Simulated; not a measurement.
# C₅H₆F₂: one molecule under many settings, part 2 of 2

Gaussian basis; the settings change from run to run.

## Step 7: HSE06/def2-TZVPP

Options: charge +1, multiplicity 2, a point charge of 2.00 e beside it.

Input file in.yaml:

```yaml
crystal:
  periodic: [false, false, false]
  atoms:
    - {symbol: F, position_ang: [-2.190887, 0.178875, -1.452939]}
    - {symbol: C, position_ang: [-1.084251, -0.019304, -0.740618]}
    - {symbol: C, position_ang: [-0.643233, -1.184951, -0.294832]}
    - {symbol: C, position_ang: [0.653580, -0.988343, 0.429451]}
    - {symbol: C, position_ang: [0.762936, 0.533869, 0.589908]}
    - {symbol: F, position_ang: [0.352361, 0.879241, 1.871565]}
    - {symbol: C, position_ang: [-0.212319, 1.143584, -0.415352]}
    - {symbol: H, position_ang: [-1.127000, -2.139005, -0.451531]}
    - {symbol: H, position_ang: [1.501168, -1.385389, -0.141067]}
    - {symbol: H, position_ang: [0.683214, -1.458808, 1.415720]}
    - {symbol: H, position_ang: [1.783317, 0.906454, 0.481184]}
    - {symbol: H, position_ang: [-0.756262, 1.979005, 0.032025]}
    - {symbol: H, position_ang: [0.297876, 1.519872, -1.308716]}
basis:
  gaussian: {orbitals: def2-TZVPP, point_charges: [{charge: 2.00, position_ang: [5.274, 0.246, 0.114]}]}
total_charge: 1
magnetization: {spin_polarized: true, initial_magnetization: 1}
hamiltonian: {xc: {name: HSE06}}
```

On the command line:

```sh
$ dft run in.yaml --threads 4 --pin off --events-out ev --progress --plain --max-ram 11315MiB
```

Log, cut to the lines that bear on the results:

```text
Functional definition: HSE06
  name "HSE06"
  cite "Heyd, Scuseria & Ernzerhof, J. Chem. Phys. 118, 8207 (2003) doi:10.1063/1.1564060"
  cite "Krukau, Vydrov, Izmaylov & Scuseria, J. Chem. Phys. 125, 224106 (2006) doi:10.1063/1.2404663"
  cite "Heyd & Scuseria, J. Chem. Phys. 120, 7274 (2004) doi:10.1063/1.1668634"
  cite "Ernzerhof & Perdew, J. Chem. Phys. 109, 3313 (1998) doi:10.1063/1.476928"
  cite "Perdew, Burke & Ernzerhof, Phys. Rev. Lett. 77, 3865 (1996) doi:10.1103/PhysRevLett.77.3865"
  parent pbe
[...]
  # The whole range is PBE's own exchange, as in plane waves. The composition of these papers is wPBEh.
[...]
1566 factors; their error is unknown
118 factors; integrals over basis functions are off by at most 2.4e-7 eV
[...]
mean field -10694.00231997 eV, -392.9973366037 hartree, gradient 3.0e-5 eV, S^2 0.753054; 0 other end points of the search recorded, 0 dependent functions left out
reference -10694.00235732 eV, -392.9973379762 hartree; 27, 26 occupied and 274, 275 virtual orbitals, 1566 factors
Total energy: -10694.00235732 eV, -392.9973379762 hartree
```

Wall time 8.5 s (4 threads of Arm Neoverse V2, shared host); peak memory 1.2 GiB.

⟨S²⟩ 0.753.

## Step 8: BLYP/def2-TZVP

This run has multiplicity 3, coordinates scaled by 1.25, D3(BJ) with three-body dispersion.

Input file in.yaml:

```yaml
crystal:
  periodic: [false, false, false]
  atoms:
    - {symbol: F, position_ang: [-2.738608, 0.223593, -1.816174]}
    - {symbol: C, position_ang: [-1.355313, -0.024130, -0.925773]}
    - {symbol: C, position_ang: [-0.804042, -1.481188, -0.368539]}
    - {symbol: C, position_ang: [0.816975, -1.235428, 0.536813]}
    - {symbol: C, position_ang: [0.953670, 0.667336, 0.737385]}
    - {symbol: F, position_ang: [0.440451, 1.099051, 2.339457]}
    - {symbol: C, position_ang: [-0.265399, 1.429480, -0.519190]}
    - {symbol: H, position_ang: [-1.408750, -2.673756, -0.564413]}
    - {symbol: H, position_ang: [1.876460, -1.731736, -0.176334]}
    - {symbol: H, position_ang: [0.854018, -1.823510, 1.769650]}
    - {symbol: H, position_ang: [2.229147, 1.133068, 0.601479]}
    - {symbol: H, position_ang: [-0.945328, 2.473756, 0.040031]}
    - {symbol: H, position_ang: [0.372345, 1.899840, -1.635895]}
basis:
  gaussian: {orbitals: def2-TZVP}
magnetization: {spin_polarized: true, initial_magnetization: 2}
hamiltonian: {xc: {name: BLYP}, dispersion: d3bjatm}
output: {forces: true}
```

Same command.

Log, cut to the lines that bear on the results:

```text
Functional definition: BLYP
  name "BLYP"
  cite "Becke, Phys. Rev. A 38, 3098 (1988) doi:10.1103/PhysRevA.38.3098"
  cite "Lee, Yang & Parr, Phys. Rev. B 37, 785 (1988) doi:10.1103/PhysRevB.37.785"
[...]
1476 factors; their error is unknown
[...]
mean field -10702.93136177 eV, -393.3254728375 hartree, gradient 3.5e-5 eV, S^2 2.015130; 4 other end points of the search recorded, 0 dependent functions left out
[...]
reference -10702.93178801 eV, -393.3254885017 hartree; 28, 26 occupied and 225, 227 virtual orbitals, 1476 factors
Total energy: -10703.49558034 eV, -393.3462074875 hartree
Atom 0 at    -2.738608     0.223593    -1.816174 Å, force     3.854989    -0.914563     2.349176 eV/Å
Atom 1 at    -1.355313    -0.024130    -0.925773 Å, force     0.004678     2.443650    -0.087696 eV/Å
Atom 2 at    -0.804042    -1.481188    -0.368539 Å, force     0.636299    -1.606516     0.584666 eV/Å
Atom 3 at     0.816975    -1.235428     0.536813 Å, force    -0.104247    -0.140256     0.202468 eV/Å
Atom 4 at     0.953670     0.667336     0.737385 Å, force     0.042687     0.002491    -0.198907 eV/Å
Atom 5 at     0.440451     1.099051     2.339457 Å, force     1.223782    -1.076896    -3.925405 eV/Å
Atom 6 at    -0.265399     1.429480    -0.519190 Å, force    -0.479532     0.177947    -0.088901 eV/Å
Atom 7 at    -1.408750    -2.673756    -0.564413 Å, force     1.974924     3.847545     0.612506 eV/Å
Atom 8 at     1.876460    -1.731736    -0.176334 Å, force    -3.146711     1.653880     1.964991 eV/Å
Atom 9 at     0.854018    -1.823510     1.769650 Å, force    -0.339121     1.846264    -3.753234 eV/Å
Atom 10 at     2.229147     1.133068     0.601479 Å, force    -3.938862    -1.337390     0.613398 eV/Å
Atom 11 at    -0.945328     2.473756     0.040031 Å, force     2.002116    -3.352996    -1.605154 eV/Å
Atom 12 at     0.372345     1.899840    -1.635895 Å, force    -1.731001    -1.543160     3.332091 eV/Å
Dipole moment:     0.651379    -0.272091    -0.206746 e Å
```

It took 7.5 s on 4 threads of Arm Neoverse V2, shared host; peak memory 0.42 GiB.

Largest force 4.606 eV/Å, dipole 3.53 D, ⟨S²⟩ 2.015.

## Step 9: HF/def2-SVPD

This run has a grid of angular degree 11.

Input file in.yaml:

```yaml
crystal:
  periodic: [false, false, false]
  atoms:
    - {symbol: F, position_ang: [-2.190887, 0.178875, -1.452939]}
    - {symbol: C, position_ang: [-1.084251, -0.019304, -0.740618]}
    - {symbol: C, position_ang: [-0.643233, -1.184951, -0.294832]}
    - {symbol: C, position_ang: [0.653580, -0.988343, 0.429451]}
    - {symbol: C, position_ang: [0.762936, 0.533869, 0.589908]}
    - {symbol: F, position_ang: [0.352361, 0.879241, 1.871565]}
    - {symbol: C, position_ang: [-0.212319, 1.143584, -0.415352]}
    - {symbol: H, position_ang: [-1.127000, -2.139005, -0.451531]}
    - {symbol: H, position_ang: [1.501168, -1.385389, -0.141067]}
    - {symbol: H, position_ang: [0.683214, -1.458808, 1.415720]}
    - {symbol: H, position_ang: [1.783317, 0.906454, 0.481184]}
    - {symbol: H, position_ang: [-0.756262, 1.979005, 0.032025]}
    - {symbol: H, position_ang: [0.297876, 1.519872, -1.308716]}
basis:
  gaussian: {orbitals: def2-SVPD, final_grid: {core_spheres: 5, valence_spheres: 4, degree: 11}}
hamiltonian: {xc: {name: HF}}
```

Launched as before.

Log:

```text
Functional definition: HF
  name "HF"
  cite "Fock, Z. Phys. 61, 126 (1930) doi:10.1007/BF01340294"
  parent pbe
  exchange = exact_x
  correlation = 0
1901 factors; their error is unknown
mean field evaluation 1: about -10646.8059 eV, gradient 3.7e1 eV
mean field evaluation 2: about -10649.8541 eV, gradient 1.7e1 eV
mean field evaluation 4: about -10650.4141 eV, gradient 1.1e0 eV
mean field evaluation 8: about -10650.6595 eV, gradient 4.6e-1 eV
mean field -10650.66000256 eV, -391.4045358174 hartree, gradient 4.4e-5 eV, S^2 0.000000; 0 other end points of the search recorded, 0 dependent functions left out
reference -10650.66000256 eV, -391.4045358174 hartree; 27, 27 occupied and 167, 167 virtual orbitals, 1901 factors
Total energy: -10650.66000256 eV, -391.4045358174 hartree
```

Run time: 0.8 s. Hardware: 4 threads of Arm Neoverse V2, shared host; peak memory 0.39 GiB.

## Step 10: B2PLYP/x2c-TZVPPall

This run has atoms shaken by 0.03 Å.

Input file in.yaml:

```yaml
crystal:
  periodic: [false, false, false]
  atoms:
    - {symbol: F, position_ang: [-2.248061, 0.196025, -1.442473]}
    - {symbol: C, position_ang: [-1.085749, -0.027532, -0.727666]}
    - {symbol: C, position_ang: [-0.659972, -1.231630, -0.276545]}
    - {symbol: C, position_ang: [0.666558, -0.949631, 0.445065]}
    - {symbol: C, position_ang: [0.758353, 0.499929, 0.532701]}
    - {symbol: F, position_ang: [0.440192, 0.858800, 1.870640]}
    - {symbol: C, position_ang: [-0.266927, 1.122359, -0.434638]}
    - {symbol: H, position_ang: [-1.054494, -2.134631, -0.465000]}
    - {symbol: H, position_ang: [1.511004, -1.381970, -0.135222]}
    - {symbol: H, position_ang: [0.671268, -1.449607, 1.409239]}
    - {symbol: H, position_ang: [1.751942, 0.926982, 0.471745]}
    - {symbol: H, position_ang: [-0.762394, 2.050634, 0.055039]}
    - {symbol: H, position_ang: [0.271701, 1.557313, -1.272453]}
basis:
  gaussian: {orbitals: x2c-TZVPPall}
hamiltonian: {xc: {name: B2PLYP}}
output: {forces: true}
```

The command is unchanged.

Log, cut to the lines that bear on the results:

```text
Functional definition: B2PLYP
  name "B2PLYP"
  cite "Grimme, J. Chem. Phys. 124, 034108 (2006) doi:10.1063/1.2148954"
  cite "Becke, Phys. Rev. A 38, 3098 (1988) doi:10.1103/PhysRevA.38.3098"
  cite "Lee, Yang & Parr, Phys. Rev. B 37, 785 (1988) doi:10.1103/PhysRevB.37.785"
[...]
1848 factors; integrals over basis functions are off by at most 9.2e-4 eV
[...]
mean field -10707.34474693 eV, -393.4876617507 hartree, gradient 2.9e-6 eV, S^2 0.000000; 0 other end points of the search recorded, 0 dependent functions left out
7 core orbitals not correlated: weight in the atoms' cores, before any rotation towards them, 1.000 or more for the frozen orbitals, at most 0.000 for the correlated occupied ones
reference -10707.34491011 eV, -393.4876677475 hartree; 20, 20 occupied and 274, 274 virtual orbitals, 1848 factors
second order -42.88955743 eV of doubles, -0.00000000 eV of singles
[...]
Atom 3 at     0.666558    -0.949631     0.445065 Å, force    -0.255919    -3.135263    -1.254661 eV/Å
Atom 4 at     0.758353     0.499929     0.532701 Å, force     0.337786     2.444678     1.411322 eV/Å
Atom 5 at     0.440192     0.858800     1.870640 Å, force    -0.528503     0.127023    -0.005676 eV/Å
Atom 6 at    -0.266927     1.122359    -0.434638 Å, force     0.854341     2.458571     1.631133 eV/Å
Atom 7 at    -1.054494    -2.134631    -0.465000 Å, force    -1.408678    -2.897636    -0.479852 eV/Å
Atom 8 at     1.511004    -1.381970    -0.135222 Å, force    -0.405795     0.225723     0.293851 eV/Å
Atom 9 at     0.671268    -1.449607     1.409239 Å, force     0.222241     0.250485     0.218068 eV/Å
Atom 10 at     1.751942     0.926982     0.471745 Å, force     0.189543    -0.178709    -0.656603 eV/Å
Atom 11 at    -0.762394     2.050634     0.055039 Å, force     0.456900    -1.789896    -0.638815 eV/Å
Atom 12 at     0.271701     1.557313    -1.272453 Å, force    -0.120886    -0.236768    -0.476998 eV/Å
Dipole moment:     0.397344    -0.129992    -0.198591 e Å
```

It took 23 s on 4 threads of Arm Neoverse V2, shared host; peak memory 1.2 GiB.

Largest force 5.180 eV/Å, dipole 2.22 D.

## Step 11: All runs side by side

```csv
level,charge,multiplicity,geometry,functions,energy (eV),time
B97/aug-cc-pVDZ,-1,2,shaken,215,-10710.640,5.7 min
B2PLYP/def2-mTZVPP,1,2,relaxed,173,-10701.308,15 s
RPBE/def2-SVP,0,1,relaxed,128,-10707.518,0.55 s
r2SCAN0/aug-cc-pVDZ,0,1,relaxed,215,-10710.712,7 s
CAM-B3LYP/6-31G,0,1,"shaken, point charge",75,-10704.644,1.7 s
HSE06/def2-TZVPP,1,2,"relaxed, point charge",301,-10694.002,8.5 s
BLYP/def2-TZVP,0,3,scaled,253,-10703.496,7.5 s
HF/def2-SVPD,0,1,relaxed,194,-10650.660,0.8 s
B2PLYP/x2c-TZVPPall,0,1,shaken,301,-10718.925,23 s
```

## Step 12: Outcome

The summary covers parts 1 to 2.

```
                                         quantity                     value
                                             runs                         9
                                         quickest     RPBE/def2-SVP, 0.55 s
                                          slowest  B97/aug-cc-pVDZ, 5.7 min
spread of total energies, same state and geometry                   60.1 eV
                  dipole, same state and geometry            1.64 to 2.06 D
```

What this shows: B97/aug-cc-pVDZ took 621 times as long as RPBE/def2-SVP. The jobs differ in tasks and options as well as level. The totals spread over 60 eV; they can't be compared across methods or bases. At the PBE0-D4/def2-TZVP geometry and in the same state, the sound runs without point charges leave forces up to 1.01 eV/Å (RPBE/def2-SVP), against 5.2 eV/Å where the atoms were moved.
